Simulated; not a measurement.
# C₃H₅IO: single points with varied inputs, part 2 of 2

Gaussian basis; the settings change from run to run. Earlier steps stand in the parts before.

## (6) r2SCAN0/def2-SVPD

Options: the search for lower states set to full.

Contents of in.yaml:

```yaml
crystal:
  periodic: [false, false, false]
  atoms:
    - {symbol: C, position_ang: [-0.533100, -1.269577, 0.485733]}
    - {symbol: C, position_ang: [-0.171875, -0.008034, -0.211080]}
    - {symbol: I, position_ang: [-1.267989, 0.464768, -1.934739]}
    - {symbol: C, position_ang: [0.783858, 0.834786, 0.171785]}
    - {symbol: O, position_ang: [1.162467, 1.983473, -0.403790]}
    - {symbol: H, position_ang: [-1.573241, -1.261613, 0.822554]}
    - {symbol: H, position_ang: [0.107488, -1.399426, 1.362546]}
    - {symbol: H, position_ang: [-0.403402, -2.140587, -0.162285]}
    - {symbol: H, position_ang: [1.366020, 0.612377, 1.061492]}
    - {symbol: H, position_ang: [0.612975, 2.132433, -1.189315]}
basis:
  gaussian: {orbitals: def2-SVPD}
hamiltonian: {xc: {name: r2SCAN0}}
scf: {lower_state_search: full}
```

The run is started by

```
dft run in.yaml --threads 4 --pin off --events-out ev --progress --plain --max-ram 10444MiB
```

Output:

```text
Functional definition: r2SCAN0
  name "r2SCAN0"
  cite "Bursch, Neugebauer, Ehlert & Grimme, J. Chem. Phys. 156, 134105 (2022) doi:10.1063/5.0086040"
  cite "Furness, Kaplan, Ning, Perdew & Sun, J. Phys. Chem. Lett. 11, 8208 (2020) doi:10.1021/acs.jpclett.0c02405"
  cite "Furness, Kaplan, Ning, Perdew & Sun, J. Phys. Chem. Lett. 11, 9248 (2020) doi:10.1021/acs.jpclett.0c03077"
  parent r2scan
  parameter a = 0.25
  parameter k0 = 0.174
  parameter k1 = 0.065
  parameter a1 = 4.9479
  exchange = (1 - a)*r2scan_x(k0 = k0, k1 = k1, a1 = a1) + a*exact_x
  correlation = r2scan_c
1461 factors; their error is unknown
mean field evaluation 1: about -13329.1713 eV, gradient 5.1e1 eV
mean field evaluation 2: about -13326.1798 eV, gradient 6.2e1 eV
mean field evaluation 4: about -13335.0031 eV, gradient 2.5e0 eV
mean field evaluation 8: about -13335.1189 eV, gradient 3.0e-1 eV
mean field evaluation 16: about -13335.1191 eV, gradient 1.7e-5 eV
mean field -13335.11910693 eV, -490.0565883115 hartree, gradient 1.7e-5 eV, S^2 0.000000; 0 other end points of the search recorded, 0 dependent functions left out
reference -13335.11912469 eV, -490.0565889640 hartree; 28, 28 occupied and 130, 130 virtual orbitals, 1461 factors
Total energy: -13335.11912469 eV, -490.0565889640 hartree
```

Wall time 4 s (4 threads of Arm Neoverse V1, shared host).

## (7) wB97X-V/def2-mTZVP

Set apart from the defaults: charge -1, multiplicity 2, relativity set to none.

Changes to in.yaml since step 6:

```diff
@@ -14,4 +14,6 @@
 basis:
-  gaussian: {orbitals: def2-SVPD}
-hamiltonian: {xc: {name: r2SCAN0}}
-scf: {lower_state_search: full}
+  gaussian: {orbitals: def2-mTZVP}
+total_charge: -1
+magnetization: {spin_polarized: true, initial_magnetization: 1}
+hamiltonian: {xc: {name: wB97X-V}, pseudopotentials: {relativity: none}}
+output: {forces: true}
```

Same command.

Output:

```text
Functional definition: wB97X-V
  name "wB97X-V"
  cite "Mardirossian & Head-Gordon, Phys. Chem. Chem. Phys. 16, 9904 (2014) doi:10.1039/C3CP54374A"
  cite "Becke, J. Chem. Phys. 107, 8554 (1997) doi:10.1063/1.475007"
  cite "Vydrov & Van Voorhis, J. Chem. Phys. 133, 244103 (2010) doi:10.1063/1.3521275"
  parameter omega = 0.3/bohr
  parameter cx = 0.167
  parameter cx1 = 0.603
  parameter cx2 = 1.194
  parameter css0 = 0.556
  parameter css1 = -0.257
  parameter cos0 = 1.219
  parameter cos1 = -1.850
  parameter b = 6.0
  parameter c = 0.01
  exchange = spin_sum(e_x_unif_sr(omega)*poly(b97_u_x, 1 - cx, cx1, cx2)) + cx*exact_x_sr(omega) + exact_x_lr(omega)
  correlation = spin_sum(e_c_pw_same_spin*poly(b97_u_same, css0, css1))
      + integral(e_c_pw_opposite_spin*poly(b97_u_opposite, cos0, cos1)) + vv10(b, c)
1253 factors; integrals over basis functions are off by at most 1.0e-3 eV
340 factors; integrals over basis functions are off by at most 1.1e-5 eV
mean field evaluation 1: about -13334.1017 eV, gradient 2.0e1 eV
mean field evaluation 2: about -13335.3261 eV, gradient 1.3e1 eV
mean field evaluation 4: about -13336.0336 eV, gradient 1.2e0 eV
mean field evaluation 8: about -13336.0807 eV, gradient 1.1e-1 eV
mean field evaluation 16: about -13336.0812 eV, gradient 1.6e-3 eV
mean field -13336.08123045 eV, -490.0919456985 hartree, gradient 5.7e-5 eV, S^2 0.758447; 2 other end points of the search recorded, 0 dependent functions left out
the calculation of the forces begins
reference -13336.08122912 eV, -490.0919456496 hartree; 29, 28 occupied and 103, 104 virtual orbitals, 1253 factors
Total energy: -13336.08122912 eV, -490.0919456496 hartree
Atom 0 at    -0.533100    -1.269577     0.485733 Å, force     0.518752     0.339301     0.313446 eV/Å
Atom 1 at    -0.171875    -0.008034    -0.211080 Å, force     2.406221    -0.364459     3.182985 eV/Å
Atom 2 at    -1.267989     0.464768    -1.934739 Å, force    -2.911604     1.192460    -4.521977 eV/Å
Atom 3 at     0.783858     0.834786     0.171785 Å, force    -0.873994    -2.299600     1.013525 eV/Å
Atom 4 at     1.162467     1.983473    -0.403790 Å, force     0.675276     1.529171    -0.562548 eV/Å
Atom 5 at    -1.573241    -1.261613     0.822554 Å, force    -0.166486     0.004407    -0.017925 eV/Å
Atom 6 at     0.107488    -1.399426     1.362546 Å, force     0.115754    -0.303910     0.408689 eV/Å
Atom 7 at    -0.403402    -2.140587    -0.162285 Å, force    -0.030369    -0.097754    -0.132550 eV/Å
Atom 8 at     1.366020     0.612377     1.061492 Å, force     0.508069     0.189556     0.434443 eV/Å
Atom 9 at     0.612975     2.132433    -1.189315 Å, force    -0.241619    -0.189173    -0.118089 eV/Å
Dipole moment:     0.099960    -0.195474     0.293125 e Å
```

It took 16 s on 4 threads of Arm Neoverse V1, shared host; peak memory 0.61 GiB.

Largest force 5.509 eV/Å, ⟨S²⟩ 0.758.

## (8) MP2/def2-TZVP

Changes to in.yaml since step 7:

```diff
@@ -14,6 +14,4 @@
 basis:
-  gaussian: {orbitals: def2-mTZVP}
-total_charge: -1
-magnetization: {spin_polarized: true, initial_magnetization: 1}
-hamiltonian: {xc: {name: wB97X-V}, pseudopotentials: {relativity: none}}
-output: {forces: true}
+  gaussian: {orbitals: def2-TZVP}
+hamiltonian: {xc: {name: HF}}
+correlation: {method: mp2}
```

Same command.

Output:

```text
Functional definition: HF
  name "HF"
  cite "Fock, Z. Phys. 61, 126 (1930) doi:10.1007/BF01340294"
  parent pbe
  exchange = exact_x
  correlation = 0
1534 factors; integrals over basis functions are off by at most 1.2e-3 eV
mean field evaluation 1: about -13278.2144 eV, gradient 3.5e1 eV
mean field evaluation 2: about -13278.4432 eV, gradient 3.5e1 eV
mean field evaluation 4: about -13281.4403 eV, gradient 4.3e0 eV
mean field evaluation 8: about -13281.5006 eV, gradient 3.1e-1 eV
mean field -13281.50121134 eV, -488.0861669918 hartree, gradient 5.1e-6 eV, S^2 0.000000; 0 other end points of the search recorded, 0 dependent functions left out
8 core orbitals not correlated: weight in the atoms' cores, before any rotation towards them, 1.000 or more for the frozen orbitals, at most 0.000 for the correlated occupied ones
reference -13281.50121134 eV, -488.0861669918 hartree; 20, 20 occupied and 176, 176 virtual orbitals, 1534 factors
second order -33.30244686 eV of doubles, -0.00000000 eV of singles
Total energy: -13314.80365820 eV, -489.3100093408 hartree
```

Run time: 2.9 s. Hardware: 4 threads of Arm Neoverse V1, shared host.

## (9) B2GP-PLYP/x2c-TZVPPall

Options: coordinates scaled by 1.25, the search for lower states set to off.

Contents of in.yaml:

```yaml
crystal:
  periodic: [false, false, false]
  atoms:
    - {symbol: C, position_ang: [-0.666375, -1.586971, 0.607166]}
    - {symbol: C, position_ang: [-0.214844, -0.010043, -0.263850]}
    - {symbol: I, position_ang: [-1.584986, 0.580960, -2.418424]}
    - {symbol: C, position_ang: [0.979823, 1.043483, 0.214732]}
    - {symbol: O, position_ang: [1.453084, 2.479342, -0.504738]}
    - {symbol: H, position_ang: [-1.966551, -1.577016, 1.028193]}
    - {symbol: H, position_ang: [0.134360, -1.749282, 1.703182]}
    - {symbol: H, position_ang: [-0.504253, -2.675733, -0.202856]}
    - {symbol: H, position_ang: [1.707525, 0.765472, 1.326865]}
    - {symbol: H, position_ang: [0.766218, 2.665541, -1.486644]}
basis:
  gaussian: {orbitals: x2c-TZVPPall}
hamiltonian: {xc: {name: B2GP-PLYP}}
scf: {lower_state_search: off}
```

The command is unchanged.

Output:

```text
Functional definition: B2GP-PLYP
  name "B2GP-PLYP"
  cite "Karton, Tarnopolsky, Lamère, Schatz & Martin, J. Phys. Chem. A 112, 12868 (2008) doi:10.1021/jp801805p"
  cite "Becke, Phys. Rev. A 38, 3098 (1988) doi:10.1103/PhysRevA.38.3098"
  cite "Lee, Yang & Parr, Phys. Rev. B 37, 785 (1988) doi:10.1103/PhysRevB.37.785"
  parameter a = 0.65
  parameter c = 0.36
  exchange = (1 - a)*b88_x + a*exact_x
  correlation = (1 - c)*lyp_c + c*(mp2_os + mp2_ss)
these checks for a lower state are left out or cut short: stability, starts, cluster_reference, orbital_swaps, neighbouring_geometries, increment
1775 factors; integrals over basis functions are off by at most 1.0e-3 eV
mean field evaluation 1: about -198818.0870 eV, gradient 3.6e1 eV
mean field evaluation 2: about -198818.1511 eV, gradient 3.6e1 eV
mean field evaluation 4: about -198821.0611 eV, gradient 6.1e0 eV
mean field evaluation 8: about -198821.1879 eV, gradient 4.6e-1 eV
mean field evaluation 16: about -198821.1908 eV, gradient 1.1e-3 eV
mean field -198821.19078098 eV, -7306.5439953575 hartree, gradient 3.9e-6 eV, S^2 0.000000; 0 other end points of the search recorded, 0 dependent functions left out
22 core orbitals not correlated: weight in the atoms' cores, before any rotation towards them, 1.000 or more for the frozen orbitals, at most 0.000 for the correlated occupied ones
reference -198821.19092260 eV, -7306.5440005620 hartree; 20, 20 occupied and 212, 212 virtual orbitals, 1775 factors
second order -41.75210203 eV of doubles, -0.00000000 eV of singles
Total energy: -198836.22167933 eV, -7307.0963706837 hartree
Relativity: scalar
Checks for a lower state left out: stability, starts, cluster_reference, orbital_swaps, neighbouring_geometries, increment
```

Wall time 5.5 s (4 threads of Arm Neoverse V1, shared host); peak memory 0.66 GiB.

## (10) BLYP/def2-TZVPD

This run has D3(BJ) with three-body dispersion.

Contents of in.yaml:

```yaml
crystal:
  periodic: [false, false, false]
  atoms:
    - {symbol: C, position_ang: [-0.533100, -1.269577, 0.485733]}
    - {symbol: C, position_ang: [-0.171875, -0.008034, -0.211080]}
    - {symbol: I, position_ang: [-1.267989, 0.464768, -1.934739]}
    - {symbol: C, position_ang: [0.783858, 0.834786, 0.171785]}
    - {symbol: O, position_ang: [1.162467, 1.983473, -0.403790]}
    - {symbol: H, position_ang: [-1.573241, -1.261613, 0.822554]}
    - {symbol: H, position_ang: [0.107488, -1.399426, 1.362546]}
    - {symbol: H, position_ang: [-0.403402, -2.140587, -0.162285]}
    - {symbol: H, position_ang: [1.366020, 0.612377, 1.061492]}
    - {symbol: H, position_ang: [0.612975, 2.132433, -1.189315]}
basis:
  gaussian: {orbitals: def2-TZVPD}
hamiltonian: {xc: {name: BLYP}, dispersion: d3bjatm}
```

The command is unchanged.

Output:

```text
Functional definition: BLYP
  name "BLYP"
  cite "Becke, Phys. Rev. A 38, 3098 (1988) doi:10.1103/PhysRevA.38.3098"
  cite "Lee, Yang & Parr, Phys. Rev. B 37, 785 (1988) doi:10.1103/PhysRevB.37.785"
  parameter beta = 0.0042
  parameter a = 0.04918
  parameter b = 0.132
  parameter c = 0.2533
  parameter d = 0.349
  exchange = b88_x(beta = beta)
  correlation = lyp_c(a = a, b = b, c = c, d = d)
1375 factors; their error is unknown
mean field evaluation 1: about -13317.6727 eV, gradient 9.6e1 eV
mean field evaluation 2: about -13100.9857 eV, gradient 2.6e2 eV
mean field evaluation 4: about -13337.2387 eV, gradient 3.0e1 eV
mean field evaluation 8: about -13338.9069 eV, gradient 3.7e-1 eV
mean field evaluation 16: about -13338.8620 eV, gradient 1.6e-3 eV
mean field -13338.86203379 eV, -490.1941383363 hartree, gradient 4.0e-5 eV, S^2 0.000000; 0 other end points of the search recorded, 0 dependent functions left out
reference -13338.86242517 eV, -490.1941527195 hartree; 28, 28 occupied and 227, 227 virtual orbitals, 1375 factors
Total energy: -13339.40122491 eV, -490.2139532444 hartree
```

Run time: 3.5 s. Hardware: 4 threads of Arm Neoverse V1, shared host.

## (11) The runs in one table

```tsv
level	charge	multiplicity	geometry	functions	energy (eV)	time
r2SCAN50/def2-SVPD	0	1	relaxed	158	-13333.948	6 s
PBE0/def2-TZVPD	0	1	relaxed	255	-13336.540	7.5 s
RPBE/ANO-RCC-VTZP	1	2	relaxed	258	-198862.249	17 s
wB97/def2-TZVP	0	1	relaxed	204	-13342.279	2.4 s
r2SCAN0/def2-SVPD	0	1	relaxed	158	-13335.119	4 s
wB97X-V/def2-mTZVP	-1	2	relaxed	132	-13336.081	16 s
MP2/def2-TZVP	0	1	relaxed	204	-13314.804	2.9 s
B2GP-PLYP/x2c-TZVPPall	0	1	scaled	254	-198836.222	5.5 s
BLYP/def2-TZVPD	0	1	relaxed	255	-13339.401	3.5 s
```

## (12) Results

What follows sums up all 2 parts.

```
                                         quantity                    value
                                             runs                        9
                                         quickest    wB97/def2-TZVP, 2.4 s
                                          slowest  RPBE/ANO-RCC-VTZP, 17 s
spread of total energies, same state and geometry                  27.5 eV
                  dipole, same state and geometry           1.11 to 1.31 D
```

In words: Run time spans a factor of 7, from wB97/def2-TZVP to RPBE/ANO-RCC-VTZP. The jobs differ in tasks and options as well as level. At the PBE0-D4/def2-TZVP geometry and in the same state, the sound runs without point charges leave forces up to 0.93 eV/Å (r2SCAN50/def2-SVPD). At that geometry and state the dipole changes by 17 % between the lowest and highest value.
